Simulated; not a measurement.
# BeBH (singlet): one geometry, many settings at angle B1–Be2–H3 = 103.1°

What do other methods and options give for BeBH (singlet) at this geometry, and how long do they take?

The runs use an electronic-structure code, Gaussian basis; the settings change from run to run.

29 further runs of the same task are left out: 21 for a known fault of the program, 6 that didn't finish, 2 set aside as unsound or not needed.

## Step 1: The geometry

The geometry derives from a PBE0/def2-TZVP stationary point (not a proven minimum). One angle is set to the value named; bond lengths are kept.

3 atoms, charge 0, spin multiplicity 1.

Atoms are counted from 1 here; the program's logs count them from 0.

Bond lengths: B1–Be2 2.042 Å, Be2–H3 1.345 Å. Angles: B1–Be2–H3 103.1°.

## Step 2: HF/def2-SVP

Contents of in.yaml:

```yaml
crystal:
  periodic: [false, false, false]
  atoms:
    - {symbol: B, position_ang: [0.570446, 0.000000, 0.820344]}
    - {symbol: Be, position_ang: [-0.699582, 0.000000, -0.779162]}
    - {symbol: H, position_ang: [0.136582, 0.000000, -1.832249]}
basis:
  gaussian: {orbitals: def2-SVP}
magnetization: {spin_polarized: true, initial_magnetization: 0}
hamiltonian: {xc: hf}
output: {forces: true, orbitals: {seedname: orbitals}}
```

The run is started by

```console
$ dft run in.yaml --threads 1 --pin off --events-out ev --progress --plain --max-ram 2393MiB
```

The log of the run:

```text
Functional definition: HF
  name "HF"
  cite "Fock, Z. Phys. 61, 126 (1930) doi:10.1007/BF01340294"
  parent pbe
  exchange = exact_x
  correlation = 0
323 factors; integrals over basis functions are off by at most 5.0e-4 eV
mean field evaluation 1: about -1077.4166 eV, gradient 7.5e0 eV
mean field evaluation 2: about -1077.4657 eV, gradient 7.6e0 eV
mean field evaluation 4: about -1078.7805 eV, gradient 1.4e0 eV
mean field evaluation 8: about -1078.8696 eV, gradient 2.8e-1 eV
mean field evaluation 16: about -1079.0081 eV, gradient 8.2e-1 eV
mean field evaluation 32: about -1079.3112 eV, gradient 1.7e-5 eV
mean field evaluation 64: about -1079.3082 eV, gradient 1.8e-2 eV
mean field evaluation 96: about -1079.3045 eV, gradient 4.8e-3 eV
mean field evaluation 128: about -1079.2777 eV, gradient 3.8e-1 eV
mean field evaluation 160: about -1078.8915 eV, gradient 3.6e-1 eV
mean field evaluation 192: about -1077.2262 eV, gradient 5.4e0 eV
mean field evaluation 224: about -1075.1303 eV, gradient 8.8e0 eV
mean field evaluation 256: about -1079.3091 eV, gradient 2.1e-2 eV
mean field evaluation 288: about -1078.8647 eV, gradient 9.5e-1 eV
mean field evaluation 320: about -1078.5052 eV, gradient 4.6e0 eV
mean field -1079.31120079 eV, -39.6639550456 hartree, gradient 5.3e-8 eV, S^2 0.819453; 8 other end points of the search recorded, 0 dependent functions left out
the calculation of the forces begins
reference -1079.31120079 eV, -39.6639550456 hartree; 5, 5 occupied and 23, 23 virtual orbitals, 323 factors
Total energy: -1079.31120079 eV, -39.6639550456 hartree
Atom 0 at     0.570446     0.000000     0.820344 Å, force    -1.036421     0.000000    -0.165744 eV/Å
Atom 1 at    -0.699582     0.000000    -0.779162 Å, force     1.765573    -0.000000     0.978266 eV/Å
Atom 2 at     0.136582     0.000000    -1.832249 Å, force    -0.729152    -0.000000    -0.812522 eV/Å
Dipole moment:    -0.546818     0.069727    -0.069511 e Å
```

Wall time 0.24 s (1 thread of AMD EPYC 9B45, shared host).

From the report: ⟨S²⟩ of the determinant 0.819 (pure singlet: 0.00). The determinant is far from a pure spin state, so its energy mixes those of several spin states (harmless only where they are near-degenerate, as at dissociation).

## Step 3: BCCD(T) on RHF/cc-pVTZ-DK

Contents of in.yaml:

```yaml
crystal:
  periodic: [false, false, false]
  atoms:
    - {symbol: B, position_ang: [0.570446, 0.000000, 0.820344]}
    - {symbol: Be, position_ang: [-0.699582, 0.000000, -0.779162]}
    - {symbol: H, position_ang: [0.136582, 0.000000, -1.832249]}
basis:
  gaussian: {orbitals: cc-pVTZ-DK, point_charges: [{charge: 0.50, position_ang: [5.033, -0.618, 0.778]}]}
magnetization: {spin_polarized: false}
correlation: {method: bccd_t, electrons: valence}
```

The command is unchanged.

The log of the run:

```text
Functional definition: HF
  name "HF"
  cite "Fock, Z. Phys. 61, 126 (1930) doi:10.1007/BF01340294"
  parent pbe
  exchange = exact_x
  correlation = 0
429 factors; integrals over basis functions are off by at most 9.0e-4 eV
mean field evaluation 1: about -1079.4611 eV, gradient 1.0e1 eV
mean field evaluation 2: about -1079.4617 eV, gradient 1.0e1 eV
mean field evaluation 4: about -1080.6164 eV, gradient 1.8e0 eV
mean field evaluation 8: about -1080.6953 eV, gradient 2.0e-1 eV
mean field evaluation 16: about -1079.4606 eV, gradient 1.0e1 eV
mean field evaluation 32: about -1080.6915 eV, gradient 4.9e-1 eV
mean field evaluation 64: about -1077.9179 eV, gradient 9.2e-3 eV
mean field evaluation 96: about -1077.4046 eV, gradient 1.1e0 eV
mean field -1080.69763212 eV, -39.7149054574 hartree, gradient 2.3e-6 eV, S^2 0.000000; 4 other end points of the search recorded, 0 dependent functions left out; unrestricted orbitals would lower it
determinant -1080.69763212 eV, -39.7149054574 hartree, with singles and doubles -1085.08589178 eV, -39.8761710253 hartree
determinant -1077.91792294 eV, -39.6127530292 hartree, with singles and doubles -1082.49153276 eV, -39.7808300900 hartree
determinant -1077.39898346 eV, -39.5936823549 hartree, with singles and doubles -1082.09260550 eV, -39.7661697834 hartree
1 core orbitals not correlated: weight in the atoms' cores, before any rotation towards them, 1.000 or more for the frozen orbitals, at most 0.000 for the correlated occupied ones
reference -1080.69763212 eV, -39.7149054574 hartree; 4, 4 occupied and 69, 69 virtual orbitals, 429 factors
second order -3.31814589 eV of doubles, -0.00000000 eV of singles
cycle   1  -4.24536213 eV  change   -2.6e-1 eV  update   2.8e-2
cycle   2  -4.25745029 eV  change   -1.2e-2 eV  update   6.3e-3
cycle   3  -4.25815167 eV  change   -7.0e-4 eV  update   3.5e-3
cycle   4  -4.26004849 eV  change   -1.9e-3 eV  update   1.9e-3
cycle   5  -4.26093383 eV  change   -8.9e-4 eV  update   1.3e-3
cycle   6  -4.26105901 eV  change   -1.3e-4 eV  update   6.3e-4
cycle   7  -4.26108300 eV  change   -2.4e-5 eV  update   3.4e-4
cycle   8  -4.26114850 eV  change   -6.5e-5 eV  update   2.1e-4
cycle   9  -4.26110663 eV  change    4.2e-5 eV  update   1.3e-4
cycle  10  -4.26105673 eV  change    5.0e-5 eV  update   7.1e-5
cycle  11  -4.26105352 eV  change    3.2e-6 eV  update   3.1e-5
cycle  12  -4.26105100 eV  change    2.5e-6 eV  update   1.2e-5
cycle  13  -4.26105333 eV  change   -2.3e-6 eV  update   5.3e-6
perturbative correction -0.14287676 eV, -0.0052506239 hartree
Total energy: -1085.10156221 eV, -39.8767469028 hartree
Relativity: scalar
```

Wall time 0.87 s (1 thread of AMD EPYC 9B45, shared host).

From the report: correlation -4.4039 eV; largest double amplitude 0.09.

## Step 4: CISD/def2-TZVP

Contents of in.yaml:

```yaml
crystal:
  periodic: [false, false, false]
  atoms:
    - {symbol: B, position_ang: [0.570446, 0.000000, 0.820344]}
    - {symbol: Be, position_ang: [-0.699582, 0.000000, -0.779162]}
    - {symbol: H, position_ang: [0.136582, 0.000000, -1.832249]}
basis:
  gaussian: {orbitals: def2-TZVP}
correlation: {active_space: {ras: {orbitals: [3, 0, 51], electrons: 6, max_holes: 2, max_particles: 2}, fixed_orbitals: true}}
```

Launched as before.

The log of the run:

```text
Functional definition: HF
  name "HF"
  cite "Fock, Z. Phys. 61, 126 (1930) doi:10.1007/BF01340294"
  parent pbe
  exchange = exact_x
  correlation = 0
396 factors; integrals over basis functions are off by at most 8.2e-4 eV
mean field evaluation 1: about -1078.8609 eV, gradient 1.0e1 eV
mean field evaluation 2: about -1078.8640 eV, gradient 1.0e1 eV
mean field evaluation 4: about -1080.0749 eV, gradient 2.1e0 eV
mean field evaluation 8: about -1080.1755 eV, gradient 2.3e-1 eV
mean field evaluation 16: about -1073.2927 eV, gradient 8.1e0 eV
mean field evaluation 32: about -1080.1787 eV, gradient 2.6e-6 eV
mean field -1080.17874296 eV, -39.6958366324 hartree, gradient 7.8e-6 eV, S^2 0.000000; 4 other end points of the search recorded, 0 dependent functions left out
reference -1080.17874296 eV, -39.6958366324 hartree; 5, 5 occupied and 51, 51 virtual orbitals, 396 factors
state -1083.77380376 eV, -39.8279526798 hartree
Total energy: -1083.77380376 eV, -39.8279526798 hartree
```

Wall time 0.45 s (1 thread of AMD EPYC 9B45, shared host).

From the report: 17,830 determinants.

## Step 5: MRCISD+Q(relaxed)(4,5)/cc-pVDZ

Contents of in.yaml:

```yaml
crystal:
  periodic: [false, false, false]
  atoms:
    - {symbol: B, position_ang: [0.570446, 0.000000, 0.820344]}
    - {symbol: Be, position_ang: [-0.699582, 0.000000, -0.779162]}
    - {symbol: H, position_ang: [0.136582, 0.000000, -1.832249]}
basis:
  gaussian: {orbitals: cc-pVDZ}
correlation: {method: fic_mrcisd_q_relaxed, electrons: outside_noble_gas, active_space: {window: {electrons: 4, orbitals: 5}, states: [{multiplicity: 1, weights: [0.5, 1, 1, 0.5]}, {multiplicity: 3, weights: [1]}], root: 0}}
accuracy: high
```

Same command.

The log of the run:

```text
Functional definition: HF
  name "HF"
  cite "Fock, Z. Phys. 61, 126 (1930) doi:10.1007/BF01340294"
  parent pbe
  exchange = exact_x
  correlation = 0
681 factors; integrals over basis functions are off by at most 2.9e-9 eV
mean field evaluation 1: about -1078.6312 eV, gradient 1.1e1 eV
mean field evaluation 2: about -1078.6700 eV, gradient 1.1e1 eV
mean field evaluation 4: about -1079.9714 eV, gradient 2.1e0 eV
mean field evaluation 8: about -1080.0617 eV, gradient 3.8e-1 eV
mean field evaluation 16: about -1080.0696 eV, gradient 3.7e-7 eV
mean field evaluation 32: about -1077.4384 eV, gradient 2.2e-1 eV
mean field -1080.06962145 eV, -39.6918264909 hartree, gradient 8.1e-9 eV, S^2 0.000000; 4 other end points of the search recorded, 0 dependent functions left out; unrestricted orbitals would lower it
[... 1 line left out ...]
state -1081.23699577 eV, -39.7347267056 hartree
state -1080.10099887 eV, -39.6929795899 hartree
state -1079.86922945 eV, -39.6844622207 hartree
state -1078.03393833 eV, -39.6170165161 hartree
contracted CI cycle   1: correlation 0.00000000 eV, 0.0000000000 hartree, residual 1.03e1 eV
contracted CI cycle   2: correlation -2.34944576 eV, -0.0863405390 hartree, residual 2.33e0 eV
contracted CI cycle   3: correlation -2.47764650 eV, -0.0910518294 hartree, residual 8.76e-1 eV
contracted CI cycle   4: correlation -2.49659889 eV, -0.0917483169 hartree, residual 3.43e-1 eV
contracted CI cycle   5: correlation -2.50009689 eV, -0.0918768660 hartree, residual 1.84e-1 eV
contracted CI cycle   6: correlation -2.50109171 eV, -0.0919134251 hartree, residual 9.74e-2 eV
contracted CI cycle   7: correlation -2.50139054 eV, -0.0919244068 hartree, residual 4.91e-2 eV
contracted CI cycle   8: correlation -2.50147153 eV, -0.0919273831 hartree, residual 3.01e-2 eV
contracted CI cycle   9: correlation -2.50150223 eV, -0.0919285115 hartree, residual 1.61e-2 eV
contracted CI cycle  10: correlation -2.50151201 eV, -0.0919288707 hartree, residual 9.23e-3 eV
contracted CI cycle  11: correlation -2.50151475 eV, -0.0919289714 hartree, residual 4.65e-3 eV
contracted CI cycle  12: correlation -2.50151548 eV, -0.0919289982 hartree, residual 2.32e-3 eV
contracted CI cycle  13: correlation -2.50151567 eV, -0.0919290052 hartree, residual 1.22e-3 eV
contracted CI cycle  14: correlation -2.50151571 eV, -0.0919290069 hartree, residual 6.16e-4 eV
contracted CI cycle  15: correlation -2.50151573 eV, -0.0919290073 hartree, residual 3.08e-4 eV
contracted CI cycle  16: correlation -2.50151573 eV, -0.0919290074 hartree, residual 1.69e-4 eV
contracted CI cycle  17: correlation -2.50151573 eV, -0.0919290075 hartree, residual 9.44e-5 eV
contracted CI cycle  18: correlation -2.50151573 eV, -0.0919290075 hartree, residual 4.88e-5 eV
contracted CI cycle  19: correlation -2.50151573 eV, -0.0919290075 hartree, residual 2.37e-5 eV
contracted CI cycle  20: correlation -2.50151573 eV, -0.0919290075 hartree, residual 1.11e-5 eV
contracted CI cycle  21: correlation -2.50151573 eV, -0.0919290075 hartree, residual 4.98e-6 eV
contracted CI cycle  22: correlation -2.50151573 eV, -0.0919290075 hartree, residual 2.84e-6 eV
contracted CI cycle  23: correlation -2.50151573 eV, -0.0919290075 hartree, residual 1.54e-6 eV
state -1081.23699577 eV, -39.7347267056 hartree; corrected -1083.93047211 eV, -39.8337101357 hartree
contracted CI cycle   1: correlation 0.00000000 eV, 0.0000000000 hartree, residual 1.02e1 eV
contracted CI cycle   2: correlation -2.34263500 eV, -0.0860902483 hartree, residual 2.37e0 eV
contracted CI cycle   3: correlation -2.48807017 eV, -0.0914348924 hartree, residual 9.60e-1 eV
contracted CI cycle   4: correlation -2.51671574 eV, -0.0924875976 hartree, residual 5.05e-1 eV
contracted CI cycle   5: correlation -2.52717995 eV, -0.0928721501 hartree, residual 3.81e-1 eV
contracted CI cycle   6: correlation -2.53164091 eV, -0.0930360874 hartree, residual 2.38e-1 eV
contracted CI cycle   7: correlation -2.53413451 eV, -0.0931277254 hartree, residual 1.81e-1 eV
[... 388 lines left out ...]
contracted CI cycle 240: correlation -3.17622621 eV, -0.1167241602 hartree, residual 1.66e-5 eV
contracted CI cycle 241: correlation -3.17622621 eV, -0.1167241602 hartree, residual 1.11e-6 eV
contracted CI cycle 242: correlation -3.17622621 eV, -0.1167241602 hartree, residual 6.25e-7 eV
contracted CI cycle 243: correlation -3.17622621 eV, -0.1167241602 hartree, residual 8.05e-7 eV
contracted CI cycle 244: correlation -3.17622621 eV, -0.1167241602 hartree, residual 3.06e-6 eV
contracted CI cycle 245: correlation -3.17622621 eV, -0.1167241602 hartree, residual 1.17e-6 eV
contracted CI cycle 246: correlation -3.17622621 eV, -0.1167241602 hartree, residual 4.63e-7 eV
contracted CI cycle 247: correlation -3.17622621 eV, -0.1167241602 hartree, residual 5.32e-7 eV
contracted CI cycle 248: correlation -3.17622621 eV, -0.1167241602 hartree, residual 9.08e-7 eV
contracted CI cycle 249: correlation -3.17622621 eV, -0.1167241602 hartree, residual 1.48e-6 eV
contracted CI cycle 250: correlation -3.17622621 eV, -0.1167241602 hartree, residual 4.13e-7 eV
contracted CI cycle 251: correlation -3.17622621 eV, -0.1167241602 hartree, residual 3.82e-7 eV
contracted CI cycle 252: correlation -3.17622621 eV, -0.1167241602 hartree, residual 4.52e-7 eV
contracted CI cycle 253: correlation -3.17622621 eV, -0.1167241602 hartree, residual 1.90e-5 eV
contracted CI cycle 254: correlation -3.17622621 eV, -0.1167241602 hartree, residual 3.92e-7 eV
contracted CI cycle 255: correlation -3.17622621 eV, -0.1167241602 hartree, residual 3.13e-7 eV
contracted CI cycle 256: correlation -3.17622621 eV, -0.1167241602 hartree, residual 2.50e-7 eV
contracted CI cycle 257: correlation -3.17622621 eV, -0.1167241602 hartree, residual 1.11e-6 eV
contracted CI cycle 258: correlation -3.17622621 eV, -0.1167241602 hartree, residual 4.63e-7 eV
contracted CI cycle 259: correlation -3.17622621 eV, -0.1167241602 hartree, residual 2.49e-7 eV
contracted CI cycle 260: correlation -3.17622621 eV, -0.1167241602 hartree, residual 1.92e-7 eV
contracted CI cycle 261: correlation -3.17622621 eV, -0.1167241602 hartree, residual 3.87e-7 eV
contracted CI cycle 262: correlation -3.17622621 eV, -0.1167241602 hartree, residual 6.87e-7 eV
contracted CI cycle 263: correlation -3.17622621 eV, -0.1167241602 hartree, residual 2.42e-7 eV
state -1078.03393833 eV, -39.6170165161 hartree; corrected -1081.74824930 eV, -39.7535149265 hartree
state -1080.99398797 eV, -39.7257963338 hartree
contracted CI cycle   1: correlation 0.00000000 eV, 0.0000000000 hartree, residual 1.02e1 eV
contracted CI cycle   2: correlation -2.29982596 eV, -0.0845170453 hartree, residual 2.13e0 eV
contracted CI cycle   3: correlation -2.41976596 eV, -0.0889247587 hartree, residual 8.00e-1 eV
contracted CI cycle   4: correlation -2.43887779 eV, -0.0896271055 hartree, residual 3.28e-1 eV
contracted CI cycle   5: correlation -2.44357978 eV, -0.0897999005 hartree, residual 1.93e-1 eV
contracted CI cycle   6: correlation -2.44496155 eV, -0.0898506796 hartree, residual 9.98e-2 eV
contracted CI cycle   7: correlation -2.44539328 eV, -0.0898665457 hartree, residual 6.81e-2 eV
contracted CI cycle   8: correlation -2.44560537 eV, -0.0898743395 hartree, residual 4.26e-2 eV
contracted CI cycle   9: correlation -2.44570006 eV, -0.0898778193 hartree, residual 3.10e-2 eV
contracted CI cycle  10: correlation -2.44573670 eV, -0.0898791659 hartree, residual 1.55e-2 eV
contracted CI cycle  11: correlation -2.44574663 eV, -0.0898795307 hartree, residual 8.33e-3 eV
contracted CI cycle  12: correlation -2.44574918 eV, -0.0898796247 hartree, residual 4.15e-3 eV
contracted CI cycle  13: correlation -2.44574989 eV, -0.0898796505 hartree, residual 2.23e-3 eV
contracted CI cycle  14: correlation -2.44575008 eV, -0.0898796577 hartree, residual 1.11e-3 eV
contracted CI cycle  15: correlation -2.44575013 eV, -0.0898796595 hartree, residual 5.50e-4 eV
contracted CI cycle  16: correlation -2.44575014 eV, -0.0898796599 hartree, residual 2.73e-4 eV
contracted CI cycle  17: correlation -2.44575014 eV, -0.0898796600 hartree, residual 1.21e-4 eV
contracted CI cycle  18: correlation -2.44575014 eV, -0.0898796600 hartree, residual 5.31e-5 eV
contracted CI cycle  19: correlation -2.44575014 eV, -0.0898796600 hartree, residual 2.32e-5 eV
contracted CI cycle  20: correlation -2.44575014 eV, -0.0898796600 hartree, residual 1.19e-5 eV
contracted CI cycle  21: correlation -2.44575014 eV, -0.0898796600 hartree, residual 6.61e-6 eV
contracted CI cycle  22: correlation -2.44575014 eV, -0.0898796600 hartree, residual 3.20e-6 eV
contracted CI cycle  23: correlation -2.44575014 eV, -0.0898796600 hartree, residual 1.73e-6 eV
contracted CI cycle  24: correlation -2.44575014 eV, -0.0898796600 hartree, residual 8.45e-7 eV
state -1080.99398797 eV, -39.7257963338 hartree; corrected -1083.63477030 eV, -39.8228432946 hartree
Total energy: -1083.93047211 eV, -39.8337101357 hartree
```

Run time: 4.6 s. Hardware: 1 thread of AMD EPYC 9B45, shared host.

From the report: 100 determinants; active occupations (of the averaged states) 1.91, 0.99, 0.74, 0.29, 0.07.

## Step 6: CCSDT on RHF/cc-pVDZ

Contents of in.yaml:

```yaml
crystal:
  periodic: [false, false, false]
  atoms:
    - {symbol: B, position_ang: [0.570446, 0.000000, 0.820344]}
    - {symbol: Be, position_ang: [-0.699582, 0.000000, -0.779162]}
    - {symbol: H, position_ang: [0.136582, 0.000000, -1.832249]}
basis:
  gaussian: {orbitals: cc-pVDZ, fitting: {mean_field: def2-universal-jkfit}}
magnetization: {spin_polarized: false}
correlation: {method: ccsdt, electrons: valence}
scf: {lower_state_search: light}
```

Same command.

The log of the run:

```text
Functional definition: HF
  name "HF"
  cite "Fock, Z. Phys. 61, 126 (1930) doi:10.1007/BF01340294"
  parent pbe
  exchange = exact_x
  correlation = 0
144 factors; integrals over basis functions are off by at most 4.2e-1 eV
mean field evaluation 1: about -1078.6806 eV, gradient 1.1e1 eV
mean field evaluation 2: about -1079.7941 eV, gradient 5.0e0 eV
mean field evaluation 4: about -1080.0488 eV, gradient 6.9e-1 eV
mean field evaluation 8: about -1080.0706 eV, gradient 1.0e-6 eV
mean field evaluation 16: about -1076.5903 eV, gradient 8.0e0 eV
mean field evaluation 32: about -1077.6520 eV, gradient 1.5e0 eV
mean field evaluation 64: about -1077.4369 eV, gradient 1.8e-2 eV
mean field evaluation 96: about -1080.0706 eV, gradient 5.4e-3 eV
mean field -1080.07057057 eV, -39.6918613704 hartree, gradient 1.0e-6 eV, S^2 0.000000; 5 other end points of the search recorded, 0 dependent functions left out; unrestricted orbitals would lower it
determinant -1080.07057057 eV, -39.6918613704 hartree, with singles and doubles -1083.74219686 eV, -39.8267911478 hartree
determinant -1077.43692524 eV, -39.5950766894 hartree, with singles and doubles -1081.26457411 eV, -39.7357401912 hartree
determinant -1076.96674025 eV, -39.5777977097 hartree, with singles and doubles -1080.90066041 eV, -39.7223666095 hartree
1 core orbitals not correlated: weight in the atoms' cores, before any rotation towards them, 1.000 or more for the frozen orbitals, at most 0.000 for the correlated occupied ones
reference -1080.07057057 eV, -39.6918613704 hartree; 4, 4 occupied and 28, 28 virtual orbitals, 144 factors
second order -2.60336188 eV of doubles, -0.00000000 eV of singles
cycle   1  -3.24028925 eV  change   -6.4e-1 eV  update   9.3e-2
cycle   2  -3.65124928 eV  change   -4.1e-1 eV  update   5.2e-2
cycle   3  -3.78175248 eV  change   -1.3e-1 eV  update   3.5e-2
cycle   4  -3.80350365 eV  change   -2.2e-2 eV  update   1.9e-2
cycle   5  -3.81377695 eV  change   -1.0e-2 eV  update   1.1e-2
cycle   6  -3.81933016 eV  change   -5.6e-3 eV  update   7.0e-3
cycle   7  -3.81760057 eV  change    1.7e-3 eV  update   3.2e-3
cycle   8  -3.82084010 eV  change   -3.2e-3 eV  update   2.1e-3
cycle   9  -3.82277010 eV  change   -1.9e-3 eV  update   1.3e-3
cycle  10  -3.82088132 eV  change    1.9e-3 eV  update   8.2e-4
cycle  11  -3.82094059 eV  change   -5.9e-5 eV  update   5.2e-4
cycle  12  -3.82111105 eV  change   -1.7e-4 eV  update   3.2e-4
cycle  13  -3.82144462 eV  change   -3.3e-4 eV  update   2.0e-4
cycle  14  -3.82156766 eV  change   -1.2e-4 eV  update   1.3e-4
cycle  15  -3.82141933 eV  change    1.5e-4 eV  update   7.4e-5
cycle  16  -3.82137175 eV  change    4.8e-5 eV  update   3.7e-5
cycle  17  -3.82137687 eV  change   -5.1e-6 eV  update   2.0e-5
cycle  18  -3.82139667 eV  change   -2.0e-5 eV  update   1.3e-5
cycle  19  -3.82141439 eV  change   -1.8e-5 eV  update   7.0e-6
cycle  20  -3.82141999 eV  change   -5.6e-6 eV  update   4.1e-6
cycle  21  -3.82141839 eV  change    1.6e-6 eV  update   2.7e-6
cycle  22  -3.82141667 eV  change    1.7e-6 eV  update   1.9e-6
cycle  23  -3.82141477 eV  change    1.9e-6 eV  update   1.3e-6
cycle  24  -3.82141546 eV  change   -6.9e-7 eV  update   8.0e-7
Total energy: -1083.89198603 eV, -39.8322957983 hartree
```

Wall time 0.54 s (1 thread of AMD EPYC 9B45, shared host).

From the report: correlation -3.8214 eV; T1 0.045; largest double amplitude 0.16.

(Continued in part 2 of 2.)
